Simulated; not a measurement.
# NaLi2CoF6: single points about a listed cell

Aim: see how energy, forces, stress and gap of NaLi2CoF6 answer to distortions that keep the symmetry. Nothing is relaxed unless a step says so.

Method: DFT PBE, scalar-relativistic, plane waves, PAW.

1 further run of the same task is left out (it didn't finish).

### Step 1. Starting point

The structure is cubic, space group Fm-3m (No. 225). Conventional cell: a = 7.977 Å, b = 7.977 Å, c = 7.977 Å, α = 90.00°, β = 90.00°, γ = 90.00°. Na (site symmetry m-3m) is surrounded by 6 F at 2.14 Å. Li (site symmetry -43m) has 12 F at 2.82 Å as nearest neighbours. Co (site symmetry m-3m) is surrounded by 6 F at 1.85 Å. Around F (site symmetry 4mm) lie 1 Co at 1.85 Å and 1 Na at 2.14 Å.

As a file:

```
Na Li Co F
1.0
     0.00000    3.98861    3.98861
     3.98861    0.00000    3.98861
     3.98861    3.98861    0.00000
Na Li Co F
1 2 1 6
Direct
  0.50000 0.50000 0.50000
  0.25000 0.25000 0.25000
  0.75000 0.75000 0.75000
  0.00000 0.00000 0.00000
  0.23141 0.23141 0.76859
  0.23141 0.76859 0.76859
  0.76859 0.76859 0.23141
  0.23141 0.76859 0.23141
  0.76859 0.23141 0.76859
  0.76859 0.23141 0.23141
```

The structure comes from the Materials Project (structure only).

### Step 2. Quick check of gap, pressure and forces

Input file input.yaml:

```yaml
crystal:
  lattice:
    - [0.0, 3.9886102161, 3.9886102161]
    - [3.9886102161, 0.0, 3.9886102161]
    - [3.9886102161, 3.9886102161, 0.0]
  atoms:
    - { symbol: Na, position: [0.5, 0.5, 0.5] }
    - { symbol: Li, position: [0.25, 0.25, 0.25] }
    - { symbol: Li, position: [0.75, 0.75, 0.75] }
    - { symbol: Co, position: [0.0, 0.0, 0.0], spin: 3.0 }
    - { symbol: F, position: [0.231413, 0.231413, 0.768587] }
    - { symbol: F, position: [0.231413, 0.768587, 0.768587] }
    - { symbol: F, position: [0.768587, 0.768587, 0.231413] }
    - { symbol: F, position: [0.231413, 0.768587, 0.231413] }
    - { symbol: F, position: [0.768587, 0.231413, 0.768587] }
    - { symbol: F, position: [0.768587, 0.231413, 0.231413] }
basis:
  ecutwfc: 420
kpoints:
  mp_grid: { grid: [4, 4, 4] }
hamiltonian:
  xc: pbe
scf:
  occupations: { method: gaussian, width: 0.1 }
  lower_state_search: "off"
output:
  forces: true
  stress: true
  eigenvalues: true
  populations: true
magnetization:
  spin_polarized: true
```

Run with:

```bash
> dft run input.yaml --threads 2 --pin off --max-ram 3584MiB --backend cpu --events-out ev --progress --plain --runs-dir out
```

The program printed, cut to the lines that bear on the results:

```text
Warning: RAYON_NUM_THREADS=2 ignored (pool sized by the plan → 2); use --threads N
[...]
Pseudopotentials: kind: paw
Pseudopotential: Na, paw, valence charge 9, recommended cutoff 420 eV (normal), Na.paw
Pseudopotential: Li, paw, valence charge 3, recommended cutoff 420 eV (normal), Li.paw
Pseudopotential: Co, paw, valence charge 17, recommended cutoff 420 eV (normal), Co.paw
Pseudopotential: F, paw, valence charge 7, recommended cutoff 420 eV (normal), F.paw
Functional definition: PBE
[...]
Crystal: 10 atoms, lattice volume = 126.910 Å³
Basis set: ecut = 420 eV, 2445 PW (Γ), exchange–correlation on 80×80×80 points (8 copies of the dense FFT grid, shifted against one another)
Bands: 49, of which v1, the nominal top of the filled ones, is band 37 counted from 1 (36 counted from 0)
Symmetry: 48 space group operations
Space group: Fm-3m (ITA 225), of the structure as read, at distance tolerance 5.0e-5 Å
Magnetic group: BNS 225.116 (UNI 1618), of the structure as read, at distance tolerance 5.0e-5 Å
k-points: 8 of 64
[...]
Starting moments: Σ|m| = 3 μB on 1 of 10 sites
[...]
SCF iter   1: F=—  HF=-11907.759270 eV  |F-HF|=—  |Δ(HF+E_count)|=         —  Δρ=3.39e-1 (↑1.24e-1 ↓3.39e-1)  dr2=2.06e2  dr2_m=1.58e1  M=0.495 μB ∫|m|=0.505 μB  β_m=0.30  ethr=3.10e-3  ⟨swp⟩=6.8  Hψ=3408  notcnv=0  defer=10
[...]
SCF converged after 21 iterations
Magnetization: 2.8769 μB (38.4385 up, 35.5615 down)
Absolute magnetization: 2.9175 μB (∫|ρ↑−ρ↓|, with the PAW one-centre terms)
Spin contamination: 0.0220 ħ² per cell (⟨S²⟩ above its minimum at these occupations)
[...]
Free energy (F): -11877.013734 eV
[...]
E sigma→0 (E₀):  -11876.962751 eV
Entropy (-TS):   -0.101966 eV (-10.197 meV/atom)
Fermi energy:    3.431689 eV
[...]
--- Forces (eV/Å), atoms counted from 1 ---
  atom   1  Na     0.00000000    -0.00000000    -0.00000000
  atom   2  Li     0.00000000    -0.00000000    -0.00000000
  atom   3  Li    -0.00000000    -0.00000000    -0.00000000
  atom   4  Co     0.00000000    -0.00000000     0.00000000
  atom   5  F      0.00000000    -0.00000000     1.00605649
  atom   6  F     -1.00605649    -0.00000000     0.00000000
  atom   7  F     -0.00000000    -0.00000000    -1.00605649
  atom   8  F      0.00000000     1.00605649     0.00000000
[...]
--- Stress (GPa, compression-positive) ---
        5.214080       0.000000       0.000000
        0.000000       5.214080       0.000000
        0.000000       0.000000       5.214080
  P = ⅓ Tr σ = 5.2141 GPa (52.141 kbar)
--- Band table (eV; the first three rows and the last of 16) ---
[...]
--- Löwdin populations: 10 sites ---
  site symbol       q [e]    m [muB]
     0     Na      8.2254     0.0070
     1     Li      2.1927    -0.0000
     2     Li      2.1927    -0.0000
     3     Co     15.4549     2.3085
     4      F      7.6119     0.0919
     5      F      7.6119     0.0919
     6      F      7.6119     0.0919
     7      F      7.6119     0.0919
     8      F      7.6119     0.0919
     9      F      7.6119     0.0919
  spilling = 0.003548 (of n_electrons = 74.000000)
```

Caution: the run may have ended on a state that is not the lowest.

It took 13 s on 2 threads of Arm Neoverse N1, shared host; peak memory 0.45 GiB.

By site:

| atom | moment in the atom's sphere (μB) | Löwdin electrons |
| --- | --- | --- |
| Na1 | 0.00 | 8.23 |
| Li2 | 0.00 | 2.19 |
| Li3 | 0.00 | 2.19 |
| Co4 | 2.24 | 15.46 |
| F5 | 0.07 | 7.61 |
| F6 | 0.07 | 7.61 |
| F7 | 0.07 | 7.61 |
| F8 | 0.07 | 7.61 |
| F9 | 0.07 | 7.61 |
| F10 | 0.07 | 7.61 |

The Löwdin counts miss 0.26 of the 74 electrons, which the atomic orbitals do not span, so they are no charges.

Read-out: pressure 5.2 GPa, largest force 1.01 eV/Å, gap on this mesh none (metal). The gap decides the next run's mesh: 8×8×8 points.

### Step 3. Reference: the cell as listed

Edit input.yaml of step 2 so:

```diff
@@ -9,3 +9,3 @@
     - { symbol: Li, position: [0.75, 0.75, 0.75] }
-    - { symbol: Co, position: [0.0, 0.0, 0.0], spin: 3.0 }
+    - { symbol: Co, position: [0.0, 0.0, 0.0], spin: 2.46 }
     - { symbol: F, position: [0.231413, 0.231413, 0.768587] }
@@ -19,3 +19,3 @@
 kpoints:
-  mp_grid: { grid: [4, 4, 4] }
+  mp_grid: { grid: [8, 8, 8] }
 hamiltonian:
@@ -24,3 +24,2 @@
   occupations: { method: gaussian, width: 0.1 }
-  lower_state_search: "off"
 output:
@@ -30,2 +29,6 @@
   populations: true
+  write_density: true
+  write_potential: true
+  elf: true
+  volumetric_format: npy
 magnetization:
```

Run with:

```bash
> dft run input.yaml --threads 2 --pin off --max-ram 3584MiB --backend cpu --events-out ev --progress --plain --runs-dir out
```

The program printed, cut to the lines that bear on the results:

```text
Warning: RAYON_NUM_THREADS=2 ignored (pool sized by the plan → 2); use --threads N
[...]
[... 6 set-up lines as earlier in the session ...]
[...]
Crystal: 10 atoms, lattice volume = 126.910 Å³
Basis set: ecut = 420 eV, 2445 PW (Γ), exchange–correlation on 80×80×80 points (8 copies of the dense FFT grid, shifted against one another)
Bands: 49, of which v1, the nominal top of the filled ones, is band 37 counted from 1 (36 counted from 0)
[... 2 set-up lines as earlier in the session ...]
Magnetic group: BNS 225.116 (UNI 1618), of the structure as read, at distance tolerance 5.0e-5 Å
k-points: 29 of 512
[...]
WARN: the starting moments were not kept: the SCF closed with an absolute magnetisation of 3.0e-6 μB, where they sum to 2.46 μB in size (1 site). That is at most 0.1 of that sum. Measured as dr2_m measures the in/out step, that magnetisation stands 5.1e-12 eV from none, at or under the [...]
  atom   1  Na     0.00000000    -0.00000000    -0.00000000
  atom   2  Li     0.00000000    -0.00000000    -0.00000000
  atom   3  Li     0.00000000    -0.00000000     0.00000000
  atom   4  Co     0.00000000    -0.00000000     0.00000000
  atom   5  F      0.00000000     0.00000000    -0.08395306
  atom   6  F      0.08395306    -0.00000000    -0.00000000
  atom   7  F      0.00000000     0.00000000     0.08395306
  atom   8  F     -0.00000000    -0.08395306     0.00000000
[...]
--- Stress (GPa, compression-positive) ---
       -0.201592       0.000000      -0.000000
        0.000000      -0.201592       0.000000
       -0.000000       0.000000      -0.201592
  P = ⅓ Tr σ = -0.2016 GPa (-2.016 kbar)
--- Band table (eV; the first three rows and the last of 58) ---
[...]
--- Löwdin populations: 10 sites ---
  site symbol       q [e]    m [muB]
     0     Na      8.2167     0.0000
     1     Li      2.1930     0.0000
     2     Li      2.1930     0.0000
     3     Co     15.6552     0.0000
     4      F      7.5830    -0.0000
     5      F      7.5830    -0.0000
     6      F      7.5830    -0.0000
     7      F      7.5830    -0.0000
     8      F      7.5830    -0.0000
     9      F      7.5830    -0.0000
  spilling = 0.003300 (of n_electrons = 74.000000)
```

It took 3.3 min on 2 threads of Arm Neoverse N1, shared host; peak memory 2.2 GiB.

By site:

| atom | Löwdin electrons |
| --- | --- |
| Na1 | 8.22 |
| Li2 | 2.19 |
| Li3 | 2.19 |
| Co4 | 15.66 |
| F5 | 7.58 |
| F6 | 7.58 |
| F7 | 7.58 |
| F8 | 7.58 |
| F9 | 7.58 |
| F10 | 7.58 |

The Löwdin counts miss 0.24 of the 74 electrons, which the atomic orbitals do not span, so they are no charges.

Axes a, b and c in the maps are those of this run's conventional cell (a, b, c = 7.977, 7.977, 7.977 Å).

Density in a lattice plane of the grid's cell (edges 7.98 and 7.98 Å, at 0.000 of the third edge), which holds Na and Co and F.

Ten even steps from ' ' (0.01 e/Å³) to '@' (56.72 e/Å³):
```
::..                    ..                    ..
                                                
                                                
..                                              
::..                  ..::..                  ..
                        ..                      
                                                
                                                
..                    ..::..                    
--::        ::..      --@@--      ..::        ::
..                    ..::..                    
                                                
                                                
                        ..                      
::..                  ..::..                  ..
..                                              
                                                
                                                
::..                    ..                    ..
@@--      ..::        ::--::        ::..      --
```
Columns run along the first of these edges and rows up along the second, over one cell in 24 and 20 even steps from the bottom left corner. Atoms in the plane (fractional): Na at (0.00, 0.50), Na at (0.50, 0.00), Co at (0.00, 0.00), Co at (0.50, 0.50), F at (0.00, 0.23), F at (0.50, 0.73), F at (0.27, 0.50), F at (0.77, 0.00), F at (0.00, 0.77), F at (0.50, 0.27), F at (0.23, 0.00), F at (0.73, 0.50).

ELF in the same plane.

Ten even steps from ' ' (0.01) to '@' (0.98):
```
##++..::####%%%%++  --**++**--  ++%%%%####::..++
  ..    --####**::    ..::..    ::**####==    ..
##**--    ..::..    ..::::::..    ..::..    --**
++####==          --**%%##%%**--          ==####
++##%%++..      ..++%%##++##%%++..      ..++%%##
##%%**--          ==####++####==          --**%%
::::..    ..::..    --**##**--    ..::..    ..::
::..    ::**####--    ..  ..    ==####**::    ..
++**--  ++%%%%####::..++##++..::####%%%%++  --**
..====  **##++++##--..%%@@%%..--##++++##**  ====
++**--  ++%%%%####::..++##++..::####%%%%++  --**
::..    ::**####==    ..  ..    --####**::    ..
::::..    ..::..    --**##**--    ..::..    ..::
##%%**--          ==####++####==          --**%%
++##%%++..      ..++%%##++##%%++..      ..++%%##
++####==          --**%%##%%**--          ==####
##**--    ..::..    ..::::::..    ..::..    --**
  ..    ==####**::    ..::..    ::**####--    ..
##++..::####%%%%++  --**++**--  ++%%%%####::..++
@@%%..--##++++##**  ====..====  **##++++##--..%%
```
Columns run along the first of these edges and rows up along the second, over one cell in 24 and 20 even steps from the bottom left corner. Atoms in the plane (fractional): Na at (0.00, 0.50), Na at (0.50, 0.00), Co at (0.00, 0.00), Co at (0.50, 0.50), F at (0.00, 0.23), F at (0.50, 0.73), F at (0.27, 0.50), F at (0.77, 0.00), F at (0.00, 0.77), F at (0.50, 0.27), F at (0.23, 0.00), F at (0.73, 0.50).

Both are smooth fields of the valence electrons: close to the nuclei they are not physical.

Maxima of ELF outside the ion cores: 0.84 in the shell around F, 0.5 Å from F.

### Step 4. A distortion that keeps the symmetry

What differs from the listed cell: strain xx, yy, zz, yz, xz, xy = -0.9, -0.9, -0.9, +0.0, +0.0, +0.0 %; atoms moved by 0.03 Å root mean square, at most 0.04 Å.

Input file input.yaml:

```yaml
crystal:
  lattice:
    - [0.0, 3.951476255, 3.951476255]
    - [3.951476255, 0.0, 3.951476255]
    - [3.951476255, 3.951476255, 0.0]
  atoms:
    - { symbol: Na, position: [0.5, 0.5, 0.5] }
    - { symbol: Li, position: [0.25, 0.25, 0.25] }
    - { symbol: Li, position: [0.75, 0.75, 0.75] }
    - { symbol: Co, position: [0.0, 0.0, 0.0] }
    - { symbol: F, position: [0.2362680537, 0.2362680537, 0.7637319463] }
    - { symbol: F, position: [0.2362680537, 0.7637319463, 0.7637319463] }
    - { symbol: F, position: [0.7637319463, 0.7637319463, 0.2362680537] }
    - { symbol: F, position: [0.2362680537, 0.7637319463, 0.2362680537] }
    - { symbol: F, position: [0.7637319463, 0.2362680537, 0.7637319463] }
    - { symbol: F, position: [0.7637319463, 0.2362680537, 0.2362680537] }
basis:
  ecutwfc: 420
kpoints:
  mp_grid: { grid: [8, 8, 8] }
hamiltonian:
  xc: pbe
scf:
  occupations: { method: gaussian, width: 0.1 }
output:
  forces: true
  stress: true
  eigenvalues: true
```

Run with:

```bash
> dft run input.yaml --threads 2 --pin off --max-ram 3584MiB --backend cpu --events-out ev --progress --plain --runs-dir out
```

The program printed, cut to the lines that bear on the results:

```text
Warning: RAYON_NUM_THREADS=2 ignored (pool sized by the plan → 2); use --threads N
[...]
[... 6 set-up lines as earlier in the session ...]
[...]
Crystal: 10 atoms, lattice volume = 123.398 Å³
Basis set: ecut = 420 eV, 2421 PW (Γ), exchange–correlation on 80×80×80 points (8 copies of the dense FFT grid, shifted against one another)
Bands: 47, of which v1, the nominal top of the filled ones, is band 37 counted from 1 (36 counted from 0)
[... 2 set-up lines as earlier in the session ...]
[...]
SCF iter   8: F=-11877.897059 eV  HF=-11877.897059 eV  |F-HF|=3.11e-9  |Δ(HF+E_count)|=   1.61e-8  Δρ=2.60e-6  dr2=5.16e-9  ethr=1.35e-10  ⟨swp⟩=8.4  Hψ=5317  notcnv=0
[...]
SCF converged after 8 iterations
Free energy (F): -11877.897059 eV
[...]
E sigma→0 (E₀):  -11877.897059 eV
Fermi energy:    3.772880 eV
[...]
--- Forces (eV/Å), atoms counted from 1 ---
  atom   1  Na     0.00000000    -0.00000000    -0.00000000
  atom   2  Li     0.00000000    -0.00000000    -0.00000000
  atom   3  Li     0.00000000     0.00000000     0.00000000
  atom   4  Co    -0.00000000     0.00000000     0.00000000
  atom   5  F      0.00000000     0.00000000    -0.79230678
  atom   6  F      0.79230678     0.00000000    -0.00000000
  atom   7  F     -0.00000000     0.00000000     0.79230678
  atom   8  F     -0.00000000    -0.79230678     0.00000000
[...]
--- Stress (GPa, compression-positive) ---
       -0.236343      -0.000000      -0.000000
        0.000000      -0.236343      -0.000000
       -0.000000      -0.000000      -0.236343
  P = ⅓ Tr σ = -0.2363 GPa (-2.363 kbar)
--- Band table (eV; the first three rows and the last of 29) ---
[...]
```

Run time: 9.3 s. Hardware: 2 threads of Arm Neoverse N1, shared host; peak memory 0.47 GiB.

### Step 5. All points side by side

| step | case | energy (meV/atom) | pressure (GPa) | largest force (eV/Å) | gap on the mesh (eV) |
| --- | --- | --- | --- | --- | --- |
|  | listed cell | 0 | -0.2 | 0.08 | 1.47 |
| 4 | a distortion that keeps the symmetry | +9.5 | -0.2 | 0.79 | 1.39 |

Energies are counted from the listed cell, with the smearing taken to zero. 

The listed cell carries -0.2 GPa and forces up to 0.08 eV/Å at this level, so it is not this functional's equilibrium. The comparable points lie above the listed cell.

The gaps are Kohn-Sham values of a semilocal functional, not quasiparticle or optical gaps. Such gaps usually fall short of the measured ones.
